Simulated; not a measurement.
## NiRh under changes of volume

One of the cells (12.299 Å³/atom); the others are scaled copies at fixed shape and fractional positions:

```
Rh Ni
1.0
     1.31413    0.75871    4.11171
    -1.31413    0.75871    4.11171
     0.00000   -1.51742    4.11171
Rh Ni
1 1
Direct
  0.50000 0.50000 0.50000
  0.00000 0.00000 0.00000
```

The cell comes from a database or a generator and needn't be the stable form of this composition.

```yaml
Program: an electronic-structure code
Functional: r2SCAN
Potentials_or_basis: built-in PAW
Cutoff: "500 eV (not typed: the program's choice for these potentials)"
k_mesh: 12 × 12 × 12
Occupations: fermi-dirac, width 0.05 eV
Spin: collinear spin, ferromagnetic start
Starting_moments: "[0.6, 1.0] μB"
```

```tsv
volume (Å³/atom)	energy over the lowest point (meV/atom)	pressure (GPa)	moment (μB per cell)
11.561	60.19	22.0	1.55
11.807	?	?	?
12.053	12.74	9.3	1.63
12.299	2.54	4.0	1.67
12.545	0.00	-0.7	1.70
12.791	4.29	-4.9	1.73
13.037	14.67	-8.7	1.76
```

Task: What does the run at 11.807 Å³/atom give?

Result: Energy over the lowest point 31.60 meV/atom; pressure 15.3 GPa; moment 1.59 μB per cell.

Worked out: A Birch-Murnaghan fit of order 3 (a polynomial in V^(-2/3)) to the other rows has its minimum at 12.51 Å³/atom with B0 = V·E''(V) = 230 GPa and B' = 5.0 at fixed shape and positions, which overstates the stiffness. It gives 31.60 meV/atom at 11.807 Å³/atom, against the run's 31.60, and -dE/dV = 15.3 GPa, against 15.3. A straight line through the other rows of the moment, of slope 0.142 μB per Å³/atom, gives 1.59 μB, against the run's 1.59.

Energies are extrapolated to zero smearing.

Caveats: the magnetic or orbital state may not be the lowest; the PAW data sets come from PBE, with cores solved anew for the run's functional, which leaves a small shift of forces and pressure.

Time and hardware: 7 timed runs behind this (r2SCAN single point; inputs of 2 atoms) took 53 to 74 s of wall time each (median 61 s), on 2 threads of Intel Xeon at 2.5 GHz (Skylake/Cascade Lake). Launch command: `dft run input.yaml --threads 2 --pin off --max-ram 5632MiB --backend cpu --events-out ev --progress --plain --runs-dir out`. The hosts were shared, and the program was a development build.
